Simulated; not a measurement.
# CdS: stress in a strained cell

CdS is deformed so: zz strain of -2 %. What stress and forces result, by LAPW, PAW and all-electron datasets made for the crystal?

Method: DFT PBEsol, scalar-relativistic.

### 1 The system as given

Symmetry: P6_3mc, No. 186, hexagonal system. The conventional cell has a = 4.135 Å, b = 4.135 Å, c = 6.749 Å, α = 90.00°, β = 90.00°, γ = 120.00°. Cd (site symmetry 3m) has 4 S at 2.51 to 2.60 Å as nearest neighbours. S (site symmetry 3m) has 4 Cd at 2.51 to 2.60 Å as nearest neighbours.

Structure file:

```
CELL_PARAMETERS angstrom
4.13480 0.00000 0.00000
-2.06740 3.58084 0.00000
0.00000 0.00000 6.74900
ATOMIC_POSITIONS crystal
Cd 0.33333 0.66667 0.00000
Cd 0.66667 0.33333 0.50000
S 0.33333 0.66667 0.38500
S 0.66667 0.33333 0.88500
```

Atoms are numbered in the order of the input: Cd1, Cd2, S3, S4.

### 2 The deformed structure

Space group P6_3mc before, P6_3mc after.

### 3 All-electron LAPW

The input, input.yaml:

```yaml
crystal:
  lattice:
    - [4.1347992034, 0.0, 0.0]
    - [-2.0673996017, 3.5808411497, 0.0]
    - [0.0, 0.0, 6.61402]
  atoms:
    - { symbol: Cd, position: [0.3333333333, 0.6666666667, 0.0] }
    - { symbol: Cd, position: [0.6666666667, 0.3333333333, 0.5] }
    - { symbol: S, position: [0.3333333333, 0.6666666667, 0.385] }
    - { symbol: S, position: [0.6666666667, 0.3333333333, 0.885] }
kpoints:
  mp_grid: { grid: [7, 7, 4] }
  band_path:
    path:
      - [0.0, 0.0, 0.0]
      - [0.5, 0.0, 0.0]
      - [0.3333333333, 0.3333333333, 0.0]
      - [0.0, 0.0, 0.0]
      - [0.0, 0.0, 0.5]
      - [0.5, 0.0, 0.5]
      - [0.3333333333, 0.3333333333, 0.5]
      - [0.0, 0.0, 0.5]
      - [0.5, 0.0, 0.5]
    npoints: 5
scf:
  occupations: { method: fermi_dirac, width: 0.01 }
hamiltonian:
  xc: pbesol
  pseudopotentials: { kind: all_electron, lapw: { basis_error: 0.001 } }
output:
  forces: true
  stress: true
  eigenvalues: true
```

Launch:

```console
dft run input.yaml --threads 1 --pin off --max-ram 6144MiB --backend cpu --events-out ev --progress --plain --runs-dir out
```

Output:

```text
LAPW: plane waves up to 8.120 Å⁻¹, error target 1.0e-3 eV per atom; small_component_spin mean_spin; S in spheres of 1.087 Å, 14 of its electrons in bands, Dirac shells []; Cd in spheres of 1.418 Å, 20 of its electrons in bands, Dirac shells []
Engine: dft
Pseudopotentials: kind: all_electron
Pseudopotential: Cd, LAPW, valence charge 20, Koelling and Harmon's equation, gaussian nucleus
Pseudopotential: S, LAPW, valence charge 14, Koelling and Harmon's equation, gaussian nucleus
Functional definition: PBEsol
  exchange = pbesol_x
  correlation = pbesol_c
Crystal: 4 atoms, lattice volume = 97.928 Å³
Basis set: ecut = 251.1973244510521 eV, 905 PW (Γ), exchange–correlation at level 2
Bands: 41, of which v1, the nominal top of the filled ones, is band 34 counted from 1 (33 counted from 0)
Symmetry: 12 space group operations
Space group: P63mc (ITA 186), of the structure as read, at distance tolerance 4.6e-5 Å
k-points: 24 of 196 (time reversal used)
Non-local potential: Cd, projectors of the file, none
Non-local potential: S, projectors of the file, none
Initial density: superposition of atomic densities (chi_scale 0.1, normalization cell, long waves kept (reshape's long-wave potential 0.00 eV rms))
Initial wavefunctions: plane waves of lowest kinetic energy (no species holds an atomic orbital)
Functional: x = pbesol(κ = 0.804, μ = 0.12345679012345678), c = pbesol(β = 0.046)
iter 1 solved again at ethr=3.77e-3 eV; its pass at ethr=1.00e-1 eV (dr2=2.57e0 eV) is discarded
SCF iter   1: F=—  HF=-326024.714058 eV  |F-HF|=—  |Δ(HF+E_count)|=         —  Δρ=3.65e-2  dr2=2.57e0  ethr=3.77e-3  ⟨swp⟩=2.0  Hψ=6695  notcnv=0
preconditioner: auto → Resta (q_TF=auto, 2.567 Å⁻¹)  ε∞=4.8  [insulator: Δε(μ)=1.662 eV  Ē_g=11.565 eV  σ=0.010 eV  W_gap=1.00  n_scr=22 (ndim 8)  ℏωp=22.5 eV  f_vac=0.134  D(μ)=0.00/eV (n_scr^D=0)  ε∞_Penn≈4.8]
SCF iter   2: F=—  HF=-326023.802865 eV  |F-HF|=—  |Δ(HF+E_count)|=   9.11e-1  Δρ=1.51e-2  dr2=3.99e-1  ethr=3.77e-3  ⟨swp⟩=3.0  Hψ=2946  notcnv=0
SCF iter   3: F=—  HF=-326023.716144 eV  |F-HF|=—  |Δ(HF+E_count)|=   8.67e-2  Δρ=7.94e-3  dr2=1.08e-1  ethr=5.87e-4  ⟨swp⟩=2.0  Hψ=2874  notcnv=0
iter 4 solved again at ethr=1.13e-5 eV; its pass at ethr=1.59e-4 eV (dr2=7.68e-3 eV) is discarded
SCF iter   4: F=—  HF=-326023.697371 eV  |F-HF|=—  |Δ(HF+E_count)|=         —  Δρ=2.45e-3  dr2=7.65e-3  ethr=1.13e-5  ⟨swp⟩=2.0  Hψ=5065  notcnv=0
the basis was enlarged: its passes take 75.4 KiB over the memory plan, 1 of 1 planned eigensolver slots
SCF iter   5: F=—  HF=-326023.696620 eV  |F-HF|=—  |Δ(HF+E_count)|=   7.51e-4  Δρ=7.04e-4  dr2=4.84e-4  ethr=1.12e-5  ⟨swp⟩=2.0  Hψ=2886  notcnv=0
SCF iter   6: F=—  HF=-326023.697365 eV  |F-HF|=—  |Δ(HF+E_count)|=   7.45e-4  Δρ=2.31e-4  dr2=7.70e-5  ethr=7.12e-7  ⟨swp⟩=3.0  Hψ=2991  notcnv=0
SCF iter   7: F=—  HF=-326023.697540 eV  |F-HF|=—  |Δ(HF+E_count)|=   1.75e-4  Δρ=5.36e-5  dr2=5.66e-6  ethr=1.13e-7  ⟨swp⟩=3.0  Hψ=3043  notcnv=0
SCF iter   8: F=—  HF=-326023.697555 eV  |F-HF|=—  |Δ(HF+E_count)|=   1.55e-5  Δρ=1.78e-5  dr2=6.55e-7  ethr=8.32e-9  ⟨swp⟩=3.0  Hψ=2984  notcnv=0
SCF iter   9: F=-326023.697556 eV  HF=-326023.697556 eV  |F-HF|=2.39e-8  |Δ(HF+E_count)|=   5.95e-7  Δρ=3.17e-6  dr2=1.49e-8  ethr=9.64e-10  ⟨swp⟩=3.0  Hψ=2945  notcnv=0
SCF 1 converged in 9 iterations: F = -326023.697556 eV  dr2 = 1.49e-8
NSCF: frozen V_eff on 41 k-points
SCF converged after 9 iterations
Free energy (F): -326023.697556 eV
Harris-Foulkes:  -326023.697556 eV  (|F-HF|=2.39e-8)
Internal energy: -326023.697556 eV  (E = F + TS)
E sigma→0 (E₀):  -326023.697556 eV
Fermi energy:    8.397076 eV
--- Per-component energies (eV) ---
  E_band       = -3447.167095
  E_kinetic    = 340563.741417
  E_xc         = -9637.857809
  E_electrostatic = -656949.581164  (all electrons and nuclei)
  E_smearing   = -0.000000  (= −TS)
  E_closure    = 0.000000  (closes the sum)
  E_atoms      = -326010.068184  (free atoms, spherical and without spin; not in F)
  Σ components = -326023.697556   (vs F -326023.697556, Δ=0.00e0)
  Basis errors (estimates in eV, not in F): energy 4.5e-4 per atom: plane waves 4.0e-4 (2.4e-4 summed), levels above the bands 1.8e-265, relativity 1.9e-8, radial functions 4.2e-5, core shells 2.8e-7; eigenvalues (radial functions only) 9.7e-7; not estimated: angular momenta, meshes, grids; target (lapw.basis_error) 1.0e-3; muffin-tin radii S 1.087 Å, Cd 1.418 Å
--- Forces (eV/Å), atoms counted from 1 ---
  atom   1  Cd     0.00000000    -0.00000000     0.13126170
  atom   2  Cd     0.00000000     0.00000000     0.13126170
  atom   3  S     -0.00000000    -0.00000000    -0.13127606
  atom   4  S      0.00000000     0.00000000    -0.13127606
  max |Σ_I F_I| component: 2.87e-5 eV/Å
--- Stress (GPa, compression-positive) ---
        0.682176       0.000000      -0.000000
        0.000000       0.682176       0.000000
       -0.000000      -0.000000       0.398626
  P = ⅓ Tr σ = 0.5877 GPa (5.877 kbar)
--- Band table (eV; the first three rows and the last of 24) ---
  k-point 0: bands = ["-196.2922", "-196.2922", "-141.3496", "-141.3496", "-141.3496", "-141.3496", "-141.3410", "-141.3410", "-93.3783", "-93.3782", "-54.4827", "-54.4819", "-54.4818", "-54.4818", "-54.4817", "-54.4817", "-4.6241", "-4.1593", "0.0771", "0.0771", "0.1257", "0.1559", "0.1559", "0.5324", "0.5324", "0.6381", "0.6381", "1.0252", "3.4133", "7.0326", "7.0326", "7.8160", "7.8160", "7.8205", "8.9654", "10.3629", "14.1194", "14.1194", "14.6677", "15.2395", "15.2395"]
  k-point 1: bands = ["-196.2922", "-196.2922", "-141.3496", "-141.3496", "-141.3496", "-141.3496", "-141.3410", "-141.3410", "-93.3783", "-93.3783", "-54.4826", "-54.4821", "-54.4818", "-54.4818", "-54.4817", "-54.4817", "-4.5540", "-4.2240", "0.0846", "0.0846", "0.1403", "0.1403", "0.1681", "0.5514", "0.5514", "0.6262", "0.6262", "0.7263", "4.0644", "6.8119", "7.1412", "7.1412", "7.6948", "7.6948", "9.8730", "10.4706", "14.0742", "14.1787", "14.1787", "14.8923", "14.9354"]
  k-point 2: bands = ["-196.2922", "-196.2922", "-141.3496", "-141.3496", "-141.3496", "-141.3496", "-141.3410", "-141.3410", "-93.3783", "-93.3783", "-54.4823", "-54.4823", "-54.4817", "-54.4817", "-54.4817", "-54.4817", "-4.3864", "-4.3864", "0.1086", "0.1086", "0.1086", "0.1086", "0.3475", "0.3475", "0.5923", "0.5923", "0.5923", "0.5923", "5.3853", "5.3853", "7.4117", "7.4117", "7.4117", "7.4117", "10.5622", "10.5622", "13.9089", "13.9089", "14.4513", "14.4513", "14.4513"]
  k-point 23: bands = ["-196.2922", "-196.2922", "-141.3496", "-141.3496", "-141.3496", "-141.3496", "-141.3410", "-141.3410", "-93.3782", "-93.3782", "-54.4824", "-54.4824", "-54.4820", "-54.4820", "-54.4820", "-54.4820", "-4.0644", "-4.0644", "0.2798", "0.2798", "0.3109", "0.3109", "0.5016", "0.5016", "0.5754", "0.5754", "1.0943", "1.0943", "3.6964", "3.6964", "5.4015", "5.4015", "6.7322", "6.7322", "12.1685", "12.1685", "13.7513", "13.7513", "14.2881", "14.2881", "16.3685"]
```

It took 54 s on 1 thread of Arm Neoverse V2, shared host; peak memory 0.38 GiB.

In short: pressure 0.59 GPa; gap 1.14 eV, direct at Γ; largest force 0.131 eV/Å.

### 4 PAW with frozen cores

The input, input.yaml:

```yaml
crystal:
  lattice:
    - [4.1347992034, 0.0, 0.0]
    - [-2.0673996017, 3.5808411497, 0.0]
    - [0.0, 0.0, 6.61402]
  atoms:
    - { symbol: Cd, position: [0.3333333333, 0.6666666667, 0.0] }
    - { symbol: Cd, position: [0.6666666667, 0.3333333333, 0.5] }
    - { symbol: S, position: [0.3333333333, 0.6666666667, 0.385] }
    - { symbol: S, position: [0.6666666667, 0.3333333333, 0.885] }
kpoints:
  mp_grid: { grid: [7, 7, 4] }
scf:
  occupations: { method: fermi_dirac, width: 0.01 }
hamiltonian:
  xc: pbesol
  pseudopotentials: { kind: paw }
output:
  forces: true
  stress: true
  eigenvalues: true
  efg: { contact_densities: true }
```

Launch:

```console
dft run input.yaml --threads 1 --pin off --max-ram 6144MiB --backend cpu --events-out ev --progress --plain --runs-dir out
```

Output:

```text
Cd: output.efg is read without spin–orbit coupling, which moves field gradients at and beside such atoms by some per cent and up to a factor of two; PAW files take it under magnetization.noncollinear and magnetization.spin_orbit
Engine: dft
Pseudopotentials: kind: paw
Pseudopotential: Cd, paw, valence charge 20, recommended cutoff 420 eV (normal)
Pseudopotential: S, paw, valence charge 6, recommended cutoff 420 eV (normal)
Functional definition: PBEsol
  exchange = pbesol_x
  correlation = pbesol_c
Crystal: 4 atoms, lattice volume = 97.928 Å³
Basis set: ecut = 420 eV, 1907 PW (Γ), exchange–correlation on 60×60×90 points (8 copies of the dense FFT grid, shifted against one another)
Bands: 32, of which v1, the nominal top of the filled ones, is band 26 counted from 1 (25 counted from 0)
Symmetry: 12 space group operations
Space group: P63mc (ITA 186), of the structure as read, at distance tolerance 4.6e-5 Å
k-points: 24 of 196 (time reversal used)
Non-local potential: Cd, projectors of the file, l = 0: 3, l = 1: 2, l = 2: 2, l = 3: 1
Non-local potential: S, projectors of the file, l = 0: 2, l = 1: 2, l = 2: 2
PAW form: soft (Blöchl's): semilocal exchange-correlation on the pseudo side does not see the compensation charge
PAW frozen core: Cd, regenerated for the run's functional, and the local potential with it (the file was generated under x = pbe(κ = 0.804, μ = 0.2195149727645171), c = pbe(β = 0.06672455060314922))
PAW frozen core: S, regenerated for the run's functional, and the local potential with it (the file was generated under x = pbe(κ = 0.804, μ = 0.2195149727645171), c = pbe(β = 0.06672455060314922))
PAW one-centre angular grid: Cd, 590 points (default); XC on 64 Gauss nodes
PAW one-centre angular grid: S, 110 points (default); XC on 64 Gauss nodes
Initial density: superposition of atomic densities (neutral atoms: chi_scale 0, normalization atom), corrected by the library's trained network
Initial wavefunctions: pseudopotential atomic-orbital guess
Functional: x = pbesol(κ = 0.804, μ = 0.12345679012345678), c = pbesol(β = 0.046)
SCF iter   1: F=—  HF=-18140.454001 eV  |F-HF|=—  |Δ(HF+E_count)|=         —  Δρ=5.21e-3  dr2=3.52e-2  ethr=1.77e-3  ⟨swp⟩=6.3  Hψ=3180  notcnv=0
preconditioner: auto → Resta (q_TF=auto, 2.455 Å⁻¹)  ε∞=4.8  [insulator: Δε(μ)=1.081 eV  Ē_g=11.586 eV  σ=0.010 eV  W_gap=1.00  n_scr=22 (ndim 8)  ℏωp=22.5 eV  f_vac=0.119  D(μ)=0.00/eV (n_scr^D=0)  ε∞_Penn≈4.8]
SCF iter   2: F=—  HF=-18140.445407 eV  |F-HF|=—  |Δ(HF+E_count)|=   8.59e-3  Δρ=2.00e-3  dr2=6.14e-3  ethr=6.77e-5  ⟨swp⟩=2.9  Hψ=1473  notcnv=0  defer=39
SCF iter   3: F=—  HF=-18140.443854 eV  |F-HF|=—  |Δ(HF+E_count)|=   1.55e-3  Δρ=4.65e-4  dr2=2.49e-4  ethr=1.18e-5  ⟨swp⟩=2.0  Hψ=1222  notcnv=0  defer=15
automatic band count: iteration 3 solves 31 bands in place of 32: the levels show a gap, and the empty bands left out lie too high to hold charge; the band table lists the bands solved (type scf.n_extra_bands for more)
SCF iter   4: F=—  HF=-18140.443920 eV  |F-HF|=—  |Δ(HF+E_count)|=   6.62e-5  Δρ=1.98e-4  dr2=5.43e-5  ethr=4.79e-7  ⟨swp⟩=2.7  Hψ=1182  notcnv=0  defer=15
SCF iter   5: F=—  HF=-18140.443954 eV  |F-HF|=—  |Δ(HF+E_count)|=   3.39e-5  Δρ=4.99e-5  dr2=3.37e-6  ethr=1.04e-7  ⟨swp⟩=2.5  Hψ=1232  notcnv=0  defer=15
SCF iter   6: F=—  HF=-18140.443961 eV  |F-HF|=—  |Δ(HF+E_count)|=   6.94e-6  Δρ=1.37e-5  dr2=2.61e-7  ethr=6.49e-9  ⟨swp⟩=2.0  Hψ=1161  notcnv=0  defer=15
SCF iter   7: F=-18140.443962 eV  HF=-18140.443962 eV  |F-HF|=3.33e-8  |Δ(HF+E_count)|=   6.48e-7  Δρ=3.15e-6  dr2=1.40e-8  ethr=1.92e-10  ⟨swp⟩=7.4  Hψ=3199  notcnv=0
SCF 1 converged in 7 iterations: F = -18140.443962 eV  dr2 = 1.40e-8
SCF converged after 7 iterations
Free energy (F): -18140.443962 eV
Harris-Foulkes:  -18140.443962 eV  (|F-HF|=3.33e-8)
Internal energy: -18140.443962 eV  (E = F + TS)
E sigma→0 (E₀):  -18140.443962 eV
Fermi energy:    7.547272 eV
--- Per-component energies (eV) ---
  E_band       = -1009.978830
  E_kinetic    = 1223.219852
  E_local      = -7997.712300  (includes V_loc(G=0)·N_el)
  E_nonlocal   = 130.851951
  E_hartree    = 3669.779425
  E_xc         = -542.811050
  E_vxc        = -616.363927  (∫ρ·V_xc dr)
  E_paw        = -9196.416842  (= ΣΔE_a)
  E_vpaw       = -1089.533911  (= ΣTr[D̂ρ^β])
  E_aug_tail   = 0.000029  (compensation charges beyond the density's cutoff)
  E_ewald      = -5428.162845
  E_core_change = 0.807818  (= ΣΔE_core)
  E_smearing   = -0.000000  (= −TS)
  E_closure    = 0.000000  (closes the sum)
  Σ components = -18140.443962   (vs F -18140.443962, Δ=0.00e0)
--- Forces (eV/Å), atoms counted from 1 ---
  atom   1  Cd     0.00000000     0.00000000     0.13124797
  atom   2  Cd     0.00000000    -0.00000000     0.13124797
  atom   3  S      0.00000000     0.00000000    -0.13123553
  atom   4  S      0.00000000    -0.00000000    -0.13123553
  max |Σ_I F_I| component: 2.49e-5 eV/Å
--- Stress (GPa, compression-positive) ---
        0.653617       0.000000      -0.000000
       -0.000000       0.653617       0.000000
       -0.000000      -0.000000       0.375609
  P = ⅓ Tr σ = 0.5609 GPa (5.609 kbar)
--- PAW observables at the nuclei: V_zz in 10²¹ V/m², potentials from the cell's mean, atoms counted from 1 ---
  atom   1  Cd V_zz =    +1.770752   η = 0.0000   by run symmetry: allowed
            electrostatic potential = -7704.126094 V   contact ρ = 1034375.101927 e/Å³
  atom   2  Cd V_zz =    +1.770752   η = 0.0000   by run symmetry: allowed
            electrostatic potential = -7704.126094 V   contact ρ = 1034375.101927 e/Å³
  atom   3  S  V_zz =    -0.889849   η = 0.0000   by run symmetry: allowed
            electrostatic potential = -1633.564187 V   contact ρ = 19699.409405 e/Å³
  atom   4  S  V_zz =    -0.889849   η = 0.0000   by run symmetry: allowed
            electrostatic potential = -1633.564187 V   contact ρ = 19699.409405 e/Å³
--- Band table (eV; the first three rows and the last of 24) ---
  k-point 0: bands = ["-94.2278", "-94.2278", "-55.3313", "-55.3306", "-55.3306", "-55.3306", "-55.3304", "-55.3304", "-5.4741", "-5.0094", "-0.7711", "-0.7711", "-0.7223", "-0.6922", "-0.6922", "-0.3153", "-0.3153", "-0.2096", "-0.2096", "0.1774", "2.5628", "6.1829", "6.1829", "6.9665", "6.9665", "6.9712", "8.1152", "9.5123", "13.2687", "13.2687", "13.8171"]
  k-point 1: bands = ["-94.2278", "-94.2278", "-55.3312", "-55.3307", "-55.3305", "-55.3305", "-55.3304", "-55.3304", "-5.4041", "-5.0741", "-0.7635", "-0.7635", "-0.7077", "-0.7077", "-0.6799", "-0.2963", "-0.2963", "-0.2215", "-0.2215", "-0.1217", "3.2142", "5.9622", "6.2916", "6.2916", "6.8452", "6.8452", "9.0229", "9.6200", "13.2238", "13.3282", "13.3282"]
  k-point 2: bands = ["-94.2278", "-94.2278", "-55.3310", "-55.3310", "-55.3305", "-55.3305", "-55.3305", "-55.3305", "-5.2365", "-5.2365", "-0.7395", "-0.7395", "-0.7395", "-0.7395", "-0.5006", "-0.5006", "-0.2554", "-0.2554", "-0.2554", "-0.2554", "4.5354", "4.5354", "6.5621", "6.5621", "6.5621", "6.5621", "9.7118", "9.7118", "13.0588", "13.0588", "13.6008"]
  k-point 23: bands = ["-94.2278", "-94.2278", "-55.3311", "-55.3311", "-55.3308", "-55.3308", "-55.3307", "-55.3307", "-4.9146", "-4.9146", "-0.5681", "-0.5681", "-0.5370", "-0.5370", "-0.3463", "-0.3463", "-0.2724", "-0.2724", "0.2465", "0.2465", "2.8460", "2.8460", "4.5513", "4.5513", "5.8825", "5.8825", "11.3180", "11.3180", "12.9008", "12.9008", "13.4377"]
```

Run time: 6.9 s. Hardware: 1 thread of Arm Neoverse V2, shared host; peak memory 0.36 GiB.

In short: pressure 0.56 GPa; gap on the k mesh 1.14 eV; largest force 0.131 eV/Å; Vzz Cd1 1.77 (η = 0.00), S3 -0.89 (η = 0.00) (10²¹ V/m²).

[end of part 1 of 2]
